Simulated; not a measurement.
# Cl2H3InOSi: a few dozen steps of dynamics

Aim: follow Cl2H3InOSi for 30 steps with a Langevin thermostat (300 K) and see how far bonds stretch and how energy moves between motion and potential.

The runs use an electronic-structure code, Gaussian basis; BLYP/def2-SVP with D3(BJ) dispersion.

1 further run of the same task is left out (for a known fault of the program).

**1. The geometry**

The geometry comes from an earlier relaxation with PBE0-D4 in a triple-zeta def2 set; it is a stationary point, not always the lowest conformer. In takes the def2 core potential; no spin-orbit term is included.

SMILES `[SiH3][O][In]([Cl])[Cl]`, 8 atoms, charge 0, spin multiplicity 1.

Atoms are counted from 1 here; the program's logs count them from 0.

Bond lengths: Si1–O2 1.638 Å, Si1–H6 1.490 Å, Si1–H7 1.487 Å, Si1–H8 1.486 Å, O2–In3 1.950 Å, In3–Cl4 2.296 Å, In3–Cl5 2.288 Å. Angles: O2–Si1–H6 111.2°, O2–Si1–H7 109.6°, O2–Si1–H8 109.4°, H6–Si1–H7 108.7°, H6–Si1–H8 108.8°, H7–Si1–H8 109.2°, Si1–O2–In3 136.8°, O2–In3–Cl4 119.8°, O2–In3–Cl5 118.1°, Cl4–In3–Cl5 122.1°.

**2. The run**

Input file in.yaml:

```yaml
crystal:
  periodic: [false, false, false]
  atoms:
    - {symbol: Si, position_ang: [-1.170810, -0.098325, 0.976492]}
    - {symbol: O, position_ang: [-0.191754, 0.710225, -0.058937]}
    - {symbol: In, position_ang: [1.348438, 0.290875, -1.178543]}
    - {symbol: Cl, position_ang: [2.183822, -1.847446, -1.214412]}
    - {symbol: Cl, position_ang: [2.266486, 1.977028, -2.423981]}
    - {symbol: H, position_ang: [-0.723494, -1.509196, 1.148781]}
    - {symbol: H, position_ang: [-2.561024, -0.099010, 0.449442]}
    - {symbol: H, position_ang: [-1.151676, 0.575839, 2.301148]}
basis:
  gaussian: {orbitals: def2-SVP}
hamiltonian: {xc: {name: BLYP}, dispersion: d3bj}
md: {timestep: 0.5 fs, n_steps: 30, ensemble: nvt_langevin, temperature: 300, initial_velocities: maxwell_boltzmann, friction: 0.01, seed: 894}
```

Run with:

```sh
$ dft run in.yaml --threads 4 --pin off --events-out ev --progress --plain --max-ram 10444MiB
```

The log of the run:

```text
Functional definition: BLYP
  name "BLYP"
  cite "Becke, Phys. Rev. A 38, 3098 (1988) doi:10.1103/PhysRevA.38.3098"
  cite "Lee, Yang & Parr, Phys. Rev. B 37, 785 (1988) doi:10.1103/PhysRevB.37.785"
  parameter beta = 0.0042
  parameter a = 0.04918
  parameter b = 0.132
  parameter c = 0.2533
  parameter d = 0.349
  exchange = b88_x(beta = beta)
  correlation = lyp_c(a = a, b = b, c = c, d = d)
1219 factors; their error is unknown
mean field evaluation 1: about -40173.3955 eV, gradient 6.7e1 eV
mean field evaluation 2: about -40041.6249 eV, gradient 2.0e2 eV
mean field evaluation 4: about -40180.6131 eV, gradient 2.4e1 eV
mean field evaluation 8: about -40182.2754 eV, gradient 2.3e-1 eV
mean field evaluation 16: about -40182.2106 eV, gradient 1.2e-3 eV
mean field -40182.21057952 eV, -1476.6690023167 hartree, gradient 4.2e-5 eV, S^2 0.000000; 0 other end points of the search recorded, 0 dependent functions left out
the calculation of the forces begins
reference -40182.21097867 eV, -1476.6690169851 hartree; 40, 40 occupied and 69, 69 virtual orbitals, 1219 factors
md step     0: t =     0.00 fs  T =   262.5 K  F+E_penalty+E_count = -40182.67484281 eV  E_kin = 0.271446 eV  (28 SCF iters)
these checks for a lower state are left out or cut short: starts, cluster_reference, orbital_swaps, neighbouring_geometries, increment
1219 factors; their error is unknown
mean field -40182.20894375 eV, -1476.6689422035 hartree, gradient 1.1e-5 eV, S^2 0.000000; 0 other end points of the search recorded, 0 dependent functions left out
the calculation of the forces begins
reference -40182.20934278 eV, -1476.6689568674 hartree; 40, 40 occupied and 69, 69 virtual orbitals, 1219 factors
md step     1: t =     0.50 fs  T =   272.0 K  F+E_penalty+E_count = -40182.67326653 eV  E_kin = 0.281294 eV  (31 SCF iters)
these checks for a lower state are left out or cut short: starts, cluster_reference, orbital_swaps, neighbouring_geometries, increment
1219 factors; their error is unknown
mean field evaluation 32: about -40182.2016 eV, gradient 1.1e-5 eV
mean field -40182.20157243 eV, -1476.6686713123 hartree, gradient 1.1e-5 eV, S^2 0.000000; 0 other end points of the search recorded, 0 dependent functions left out
the calculation of the forces begins
reference -40182.20197135 eV, -1476.6686859726 hartree; 40, 40 occupied and 69, 69 virtual orbitals, 1219 factors
md step     2: t =     1.00 fs  T =   245.3 K  F+E_penalty+E_count = -40182.66592718 eV  E_kin = 0.253702 eV  (31 SCF iters)
[... from here on, the SCF cycles and remarks between the steps are left out ...]
md step     3: t =     1.50 fs  T =   224.3 K  F+E_penalty+E_count = -40182.65471386 eV  E_kin = 0.231930 eV  (31 SCF iters)
md step     4: t =     2.00 fs  T =   220.2 K  F+E_penalty+E_count = -40182.64255146 eV  E_kin = 0.227714 eV  (31 SCF iters)
md step     5: t =     2.50 fs  T =   213.2 K  F+E_penalty+E_count = -40182.63204938 eV  E_kin = 0.220481 eV  (31 SCF iters)
md step     6: t =     3.00 fs  T =   197.3 K  F+E_penalty+E_count = -40182.62621533 eV  E_kin = 0.204033 eV  (31 SCF iters)
md step     7: t =     3.50 fs  T =   206.5 K  F+E_penalty+E_count = -40182.62734942 eV  E_kin = 0.213586 eV  (31 SCF iters)
md step     8: t =     4.00 fs  T =   212.9 K  F+E_penalty+E_count = -40182.63582402 eV  E_kin = 0.220150 eV  (30 SCF iters)
md step     9: t =     4.50 fs  T =   197.6 K  F+E_penalty+E_count = -40182.64939144 eV  E_kin = 0.204313 eV  (31 SCF iters)
md step    10: t =     5.00 fs  T =   190.6 K  F+E_penalty+E_count = -40182.66495076 eV  E_kin = 0.197132 eV  (31 SCF iters)
md step    11: t =     5.50 fs  T =   202.8 K  F+E_penalty+E_count = -40182.68170356 eV  E_kin = 0.209735 eV  (31 SCF iters)
md step    12: t =     6.00 fs  T =   224.7 K  F+E_penalty+E_count = -40182.69762361 eV  E_kin = 0.232352 eV  (31 SCF iters)
md step    13: t =     6.50 fs  T =   236.1 K  F+E_penalty+E_count = -40182.70970408 eV  E_kin = 0.244182 eV  (30 SCF iters)
md step    14: t =     7.00 fs  T =   241.0 K  F+E_penalty+E_count = -40182.71737682 eV  E_kin = 0.249217 eV  (31 SCF iters)
md step    15: t =     7.50 fs  T =   238.6 K  F+E_penalty+E_count = -40182.72065682 eV  E_kin = 0.246697 eV  (31 SCF iters)
md step    16: t =     8.00 fs  T =   239.9 K  F+E_penalty+E_count = -40182.71929386 eV  E_kin = 0.248111 eV  (31 SCF iters)
md step    17: t =     8.50 fs  T =   240.2 K  F+E_penalty+E_count = -40182.71414813 eV  E_kin = 0.248347 eV  (31 SCF iters)
md step    18: t =     9.00 fs  T =   215.8 K  F+E_penalty+E_count = -40182.70740365 eV  E_kin = 0.223150 eV  (30 SCF iters)
md step    19: t =     9.50 fs  T =   216.2 K  F+E_penalty+E_count = -40182.70031379 eV  E_kin = 0.223531 eV  (31 SCF iters)
md step    20: t =    10.00 fs  T =   219.2 K  F+E_penalty+E_count = -40182.69335686 eV  E_kin = 0.226672 eV  (31 SCF iters)
md step    21: t =    10.50 fs  T =   224.4 K  F+E_penalty+E_count = -40182.68874320 eV  E_kin = 0.232040 eV  (30 SCF iters)
md step    22: t =    11.00 fs  T =   210.5 K  F+E_penalty+E_count = -40182.68804833 eV  E_kin = 0.217684 eV  (31 SCF iters)
md step    23: t =    11.50 fs  T =   220.4 K  F+E_penalty+E_count = -40182.69323804 eV  E_kin = 0.227893 eV  (31 SCF iters)
md step    24: t =    12.00 fs  T =   230.2 K  F+E_penalty+E_count = -40182.70376530 eV  E_kin = 0.238081 eV  (31 SCF iters)
md step    25: t =    12.50 fs  T =   249.0 K  F+E_penalty+E_count = -40182.71769115 eV  E_kin = 0.257530 eV  (31 SCF iters)
md step    26: t =    13.00 fs  T =   253.8 K  F+E_penalty+E_count = -40182.73379260 eV  E_kin = 0.262465 eV  (31 SCF iters)
md step    27: t =    13.50 fs  T =   289.7 K  F+E_penalty+E_count = -40182.75063332 eV  E_kin = 0.299556 eV  (31 SCF iters)
md step    28: t =    14.00 fs  T =   303.1 K  F+E_penalty+E_count = -40182.76541410 eV  E_kin = 0.313470 eV  (31 SCF iters)
md step    29: t =    14.50 fs  T =   324.6 K  F+E_penalty+E_count = -40182.77474167 eV  E_kin = 0.335668 eV  (30 SCF iters)
these checks for a lower state are left out or cut short: starts, cluster_reference, orbital_swaps, neighbouring_geometries, increment
1219 factors; their error is unknown
mean field -40182.32243389 eV, -1476.6731128892 hartree, gradient 1.2e-5 eV, S^2 0.000000; 0 other end points of the search recorded, 0 dependent functions left out
the calculation of the forces begins
reference -40182.32283362 eV, -1476.6731275791 hartree; 40, 40 occupied and 69, 69 virtual orbitals, 1219 factors
1219 factors; their error is unknown
mean field evaluation 256: about -40180.5733 eV, gradient 2.5e1 eV
mean field -40182.32243389 eV, -1476.6731128892 hartree, gradient 1.2e-5 eV, S^2 0.000000; 1 other end points of the search recorded, 0 dependent functions left out
the calculation of the forces begins
reference -40182.32283362 eV, -1476.6731275791 hartree; 40, 40 occupied and 69, 69 virtual orbitals, 1219 factors
md step    30: t =    15.00 fs  T =   302.5 K  F+E_penalty+E_count = -40182.77706492 eV  E_kin = 0.312796 eV  (29 SCF iters)
Total energy: -40182.77746465 eV, -1476.6898349611 hartree
Atom 0 at    -1.227298    -0.108066     0.989281 Å, force     0.383267     0.055356    -0.239948 eV/Å
Atom 1 at    -0.242732     0.810842    -0.043293 Å, force     0.060402    -0.240515     0.073503 eV/Å
Atom 2 at     1.369036     0.289042    -1.162771 Å, force    -0.673367    -0.071349     0.478159 eV/Å
Atom 3 at     2.180614    -1.905933    -1.270362 Å, force     0.100947    -0.249702     0.019420 eV/Å
Atom 4 at     2.234933     2.002155    -2.454006 Å, force     0.281216     0.451230    -0.342235 eV/Å
Atom 5 at    -0.756219    -1.527677     1.051511 Å, force     0.010486    -0.151898    -0.046621 eV/Å
Atom 6 at    -2.633023    -0.081688     0.495823 Å, force    -0.161368     0.033015    -0.063420 eV/Å
Atom 7 at    -1.176829     0.420708     2.382389 Å, force    -0.001583     0.173863     0.121142 eV/Å
Dipole moment:    -0.002508    -0.076510     0.068970 e Å
```

Run time: 39 s. Hardware: 4 threads of Arm Neoverse V2, shared host.

**3. The trajectory**

Every 2 steps, with energies from the start:

```csv
time (fs),T (K),potential (meV),Si1–H7 (Å)
0.0,262,0.0,1.487
1.0,245,8.9,1.463
2.0,220,32.3,1.445
3.0,197,48.6,1.436
4.0,213,39.0,1.441
5.0,191,9.9,1.454
6.0,225,-22.8,1.474
7.0,241,-42.5,1.499
8.0,240,-44.5,1.525
9.0,216,-32.6,1.548
10.0,219,-18.5,1.562
11.0,211,-13.2,1.568
12.0,230,-28.9,1.562
13.0,254,-58.9,1.545
14.0,303,-90.6,1.519
15.0,302,-102.2,1.490
```

Positions (Å) and forces (eV/Å) at 15.0 fs:

```xyz
8

Si   -1.227   -0.108    0.989    0.383    0.055   -0.240
O    -0.243    0.811   -0.043    0.060   -0.241    0.074
In    1.369    0.289   -1.163   -0.673   -0.071    0.478
Cl    2.181   -1.906   -1.270    0.101   -0.250    0.019
Cl    2.235    2.002   -2.454    0.281    0.451   -0.342
H    -0.756   -1.528    1.052    0.010   -0.152   -0.047
H    -2.633   -0.082    0.496   -0.161    0.033   -0.063
H    -1.177    0.421    2.382   -0.002    0.174    0.121
```

**4. What came out**

| quantity | value |
| --- | --- |
| length | 30 steps of 0.5 fs |
| temperature, first and last frame | 262, 302 K |
| temperature, second half | mean 249 K, from 211 to 325 K |
| swing of the potential | 151 meV |
| range of Si1–H7 | 1.436 to 1.568 Å |

In words: The first value differs from the one set because the log counts other degrees of freedom than the draw of velocities did. Si1–H7 swings most, by 0.13 Å; no bond breaks. A run of 15 fs gives no averages.
